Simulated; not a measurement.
# TlI: stress in a strained cell

Aim: deform TlI (z strained by -1.5 % at fixed volume) and compute stress, forces and field gradients with LAPW, PAW and all-electron datasets made for the crystal.

Computed with an electronic-structure code (DFT PBE, scalar-relativistic, unless a step's input says otherwise).

### 1 The starting structure

Symmetry: Pm-3m, No. 221, cubic system. The conventional cell has a = 4.198 Å, b = 4.198 Å, c = 4.198 Å, α = 90.00°, β = 90.00°, γ = 90.00°. Tl (site symmetry m-3m) is surrounded by 8 I at 3.64 Å. Around I (site symmetry m-3m) lie 8 Tl at 3.64 Å.

As a file:

```cif
data_structure
_symmetry_space_group_name_H-M 'P 1'
_symmetry_Int_Tables_number 1
_cell_length_a 4.1980
_cell_length_b 4.1980
_cell_length_c 4.1980
_cell_angle_alpha 90.000
_cell_angle_beta 90.000
_cell_angle_gamma 90.000
_cell_volume 73.98
loop_
_atom_site_label
_atom_site_type_symbol
_atom_site_fract_x
_atom_site_fract_y
_atom_site_fract_z
_atom_site_occupancy
Tl1 Tl 0.00000 0.00000 0.00000 1
I1 I 0.50000 0.50000 0.50000 1
```

Atoms are numbered in the order of the input: Tl1, I2.

### 2 After the deformation

Space group Pm-3m before, P4/mmm after.

### 3 LAPW, all electrons

Contents of input.yaml:

```yaml
crystal:
  lattice:
    - [4.2298436926, 0.0, 0.0]
    - [0.0, 4.2298436926, 0.0]
    - [0.0, 0.0, 4.13503]
  atoms:
    - { symbol: Tl, position: [0.0, 0.0, 0.0] }
    - { symbol: I, position: [0.5, 0.5, 0.5] }
kpoints:
  mp_grid: { grid: [6, 6, 6] }
scf:
  occupations: { method: fermi_dirac, width: 0.03 }
hamiltonian:
  xc: pbe
  pseudopotentials: { kind: all_electron, lapw: { basis_error: 0.0005 } }
output:
  forces: true
  stress: true
  eigenvalues: true
```

The run is started by

```sh
$ dft run input.yaml --threads 1 --pin off --max-ram 2048MiB --backend cpu --events-out ev --progress --plain --runs-dir out
```

The log of the run, cut to the lines that bear on the results:

```text
LAPW: plane waves up to 6.040 Å⁻¹, error target 5.0e-4 eV per atom; small_component_spin mean_spin; I in spheres of 1.745 Å, 25 of its electrons in bands, Dirac shells []; Tl in spheres of 1.891 Å, 35 of its electrons in bands, Dirac shells []
[...]
Pseudopotentials: kind: all_electron
Pseudopotential: Tl, LAPW, valence charge 35, Koelling and Harmon's equation, gaussian nucleus
Pseudopotential: I, LAPW, valence charge 25, Koelling and Harmon's equation, gaussian nucleus
Functional definition: PBE
[...]
Crystal: 2 atoms, lattice volume = 73.982 Å³
Basis set: ecut = 138.9981889272687 eV, 255 PW (Γ), exchange–correlation at level 2
Bands: 36, of which v1, the nominal top of the filled ones, is band 30 counted from 1 (29 counted from 0)
Symmetry: 16 space group operations
Space group: P4/mmm (ITA 123), of the structure as read, at distance tolerance 4.2e-5 Å
k-points: 40 of 216
[...]
SCF iter   1: F=—  HF=-744419.503326 eV  |F-HF|=—  |Δ(HF+E_count)|=         —  Δρ=1.15e-2  dr2=3.27e-1  ethr=5.44e-4  ⟨swp⟩=2.8  Hψ=8790  notcnv=0
[...]
the basis was enlarged: its passes take 54.2 KiB over the memory plan, 1 of 1 planned eigensolver slots
[...]
SCF iter   8: F=-744419.350362 eV  HF=-744419.350362 eV  |F-HF|=4.82e-8  |Δ(HF+E_count)|=   1.65e-6  Δρ=8.47e-6  dr2=8.39e-8  ethr=1.67e-9  ⟨swp⟩=3.0  Hψ=4439  notcnv=0
[...]
SCF converged after 8 iterations
Free energy (F): -744419.350362 eV
[...]
E sigma→0 (E₀):  -744419.350362 eV
Fermi energy:    9.931647 eV
[...]
--- Forces (eV/Å), atoms counted from 1 ---
  atom   1  Tl    -0.00000000     0.00000000     0.00000000
  atom   2  I      0.00000000     0.00000000    -0.00000000
[...]
--- Stress (GPa, compression-positive) ---
        1.027382       0.000000       0.000000
        0.000000       1.027382      -0.000000
        0.000000      -0.000000       1.590605
  P = ⅓ Tr σ = 1.2151 GPa (12.151 kbar)
--- Band table (eV; the first three rows and the last of 40) ---
[...]
```

Run time: 9.6 s. Hardware: 1 thread of AMD EPYC 7R43 (Zen 3), shared host; peak memory 0.38 GiB.

Result: pressure 1.22 GPa; gap on the k mesh 1.55 eV.

### 4 PAW on the default files

Changes to input.yaml since step 3:

```diff
@@ -14,3 +14,3 @@
   xc: pbe
-  pseudopotentials: { kind: all_electron, lapw: { basis_error: 0.0005 } }
+  pseudopotentials: { kind: paw }
 output:
@@ -19 +19,2 @@
   eigenvalues: true
+  efg: { contact_densities: true }
```

The run is started by

```sh
$ dft run input.yaml --threads 1 --pin off --max-ram 2048MiB --backend cpu --events-out ev --progress --plain --runs-dir out
```

The log of the run, cut to the lines that bear on the results:

```text
I, Tl: output.efg is read without spin–orbit coupling, which moves field gradients at and beside such atoms by some per cent and up to a factor of two; PAW files take it under magnetization.noncollinear and magnetization.spin_orbit
[...]
Pseudopotentials: kind: paw
Pseudopotential: Tl, paw, valence charge 13, recommended cutoff 420 eV (normal)
Pseudopotential: I, paw, valence charge 17, recommended cutoff 420 eV (normal)
[... 1 set-up line as earlier in the session ...]
[...]
Crystal: 2 atoms, lattice volume = 73.982 Å³
Basis set: ecut = 420 eV, 1401 PW (Γ), exchange–correlation on 60×60×60 points (8 copies of the dense FFT grid, shifted against one another)
Bands: 19, of which v1, the nominal top of the filled ones, is band 15 counted from 1 (14 counted from 0)
[... 2 set-up lines as earlier in the session ...]
k-points: 40 of 216
[...]
  atom   1  Tl     0.00000000     0.00000000     0.00000000
  atom   2  I      0.00000000    -0.00000000    -0.00000000
[...]
--- Stress (GPa, compression-positive) ---
        1.023712       0.000000       0.000000
        0.000000       1.023712      -0.000000
        0.000000      -0.000000       1.587879
  P = ⅓ Tr σ = 1.2118 GPa (12.118 kbar)
--- PAW observables at the nuclei: V_zz in 10²¹ V/m², potentials from the cell's mean, atoms counted from 1 ---
  atom   1  Tl V_zz =    +0.449269   η = 0.0000   by run symmetry: allowed
            electrostatic potential = -17130.532910 V   contact ρ = 15284028.813887 e/Å³
  atom   2  I  V_zz =    -2.245047   η = 0.0000   by run symmetry: allowed
            electrostatic potential = -8889.651248 V   contact ρ = 1603933.266629 e/Å³
--- Band table (eV; the first three rows and the last of 40) ---
  k-point 0: bands = ["-37.4765", "-37.4762", "-37.4714", "-37.4714", "-37.4697", "-5.5476", "-4.0822", "-4.0657", "-3.9664", "-3.9664", "-3.9658", "1.7611", "5.1687", "5.1687", "5.3725", "11.9448", "12.0908", "12.6596", "12.6596"]
[...]
```

Run time: 5.5 s. Hardware: 1 thread of AMD EPYC 7R43 (Zen 3), shared host; peak memory 0.45 GiB.

In short: pressure 1.21 GPa; gap on the k mesh 1.55 eV; Vzz Tl1 0.45 (η = 0.00), I2 -2.25 (η = 0.00) (10²¹ V/m²).

### 5 Datasets made for this crystal

Changes to input.yaml since step 4:

```diff
@@ -14,3 +14,3 @@
   xc: pbe
-  pseudopotentials: { kind: paw }
+  pseudopotentials: { kind: all_electron, datasets: crystal }
 output:
```

The run is started by

```sh
$ dft run input.yaml --threads 1 --pin off --max-ram 2048MiB --backend cpu --events-out ev --progress --plain --runs-dir out
```

The log of the run, cut to the lines that bear on the results:

```text
[...]
I, Tl: output.efg is read without spin–orbit coupling, which moves field gradients at and beside such atoms by some per cent and up to a factor of two; PAW files take it under magnetization.noncollinear and magnetization.spin_orbit
[...]
[... 1 set-up line as earlier in the session ...]
Pseudopotential: Tl, paw, valence charge 13, recommended cutoff 240 eV (normal), Koelling and Harmon's equation, gaussian nucleus
Pseudopotential: I, paw, valence charge 17, recommended cutoff 240 eV (normal), Koelling and Harmon's equation, gaussian nucleus
[... 1 set-up line as earlier in the session ...]
[...]
Crystal: 2 atoms, lattice volume = 73.982 Å³
Basis set: ecut = 240 eV, 619 PW (Γ), exchange–correlation on 48×48×48 points (8 copies of the dense FFT grid, shifted against one another)
Bands: 14, of which v1, the nominal top of the filled ones, is band 10 counted from 1 (9 counted from 0)
[... 1 set-up line as earlier in the session ...]
[...]
  atom   1  Tl     0.00000000     0.00000000     0.00000000
  atom   2  I     -0.00000000    -0.00000000    -0.00000000
[...]
--- Stress (GPa, compression-positive) ---
        1.026936       0.000000       0.000000
        0.000000       1.026936      -0.000000
        0.000000      -0.000000       1.590027
  P = ⅓ Tr σ = 1.2146 GPa (12.146 kbar)
  It holds what live shells' own plane waves past their cutoff add
--- PAW observables at the nuclei: V_zz in 10²¹ V/m², potentials from the cell's mean, atoms counted from 1 ---
  atom   1  Tl V_zz =    +0.466685   η = 0.0000   by run symmetry: allowed
            electrostatic potential = -17130.476808 V   contact ρ = 15274092.292215 e/Å³
  atom   2  I  V_zz =    -2.247617   η = 0.0000   by run symmetry: allowed
            electrostatic potential = -8889.627934 V   contact ρ = 1603743.654557 e/Å³
--- Band table (eV; the first three rows and the last of 40) ---
  k-point 0: bands = ["-2.6582", "-1.1949", "-1.1789", "-1.0794", "-1.0794", "-1.0792", "4.6518", "8.0595", "8.0595", "8.2631", "14.8346", "14.9806"]
[...]
```

It took 6 s on 1 thread of AMD EPYC 7R43 (Zen 3), shared host; peak memory 0.54 GiB.

Result: pressure 1.21 GPa; gap on the k mesh 1.55 eV; Vzz Tl1 0.47 (η = 0.00), I2 -2.25 (η = 0.00) (10²¹ V/m²).

### 6 Side by side

Stress (GPa, compression positive):

```
          method    xx    yy    zz    yz    xz    xy
            LAPW  1.03  1.03  1.59  0.00  0.00  0.00
             PAW  1.02  1.02  1.59  0.00  0.00  0.00
crystal datasets  1.03  1.03  1.59  0.00  0.00  0.00
```

| method | pressure (GPa) | gap on the k mesh (eV) | Vzz Tl1 (10²¹ V/m²) | Vzz I2 (10²¹ V/m²) | SCF cycles, by the record's count | time |
| --- | --- | --- | --- | --- | --- | --- |
| LAPW | 1.22 | 1.55 | – | – | 8 | 9.6 s |
| PAW | 1.21 | 1.55 | 0.45 | -2.25 | 6 | 5.5 s |
| crystal datasets | 1.21 | 1.55 | 0.47 | -2.25 | 8 | 6 s |

### 7 Outcome

| quantity | value |
| --- | --- |
| pressure | LAPW 1.22, PAW 1.21, crystal datasets 1.21 GPa |
| largest shear or deviatoric stress (LAPW) | 0.38 GPa |

What this shows: The largest part of the stress beyond the pressure is 0.38 GPa in size, in the zz component; the atoms are carried along and not relaxed. No run of the undeformed cell stands beside it, so pressure and stress hold what the given cell had before the change, as far as its symmetry allows. PAW: stress within 0.01 GPa of LAPW. Crystal datasets: stress within 0.01 GPa of LAPW. Spin-orbit coupling is left out, though the cell holds Tl; in elements this heavy it can shift bands and gaps by tenths of an eV.

These are semilocal Kohn-Sham gaps, which aren't the measured quantity. Such gaps usually fall short of the measured ones; spin-orbit coupling, left out here, narrows gaps with I, Tl, so the two errors partly cancel.
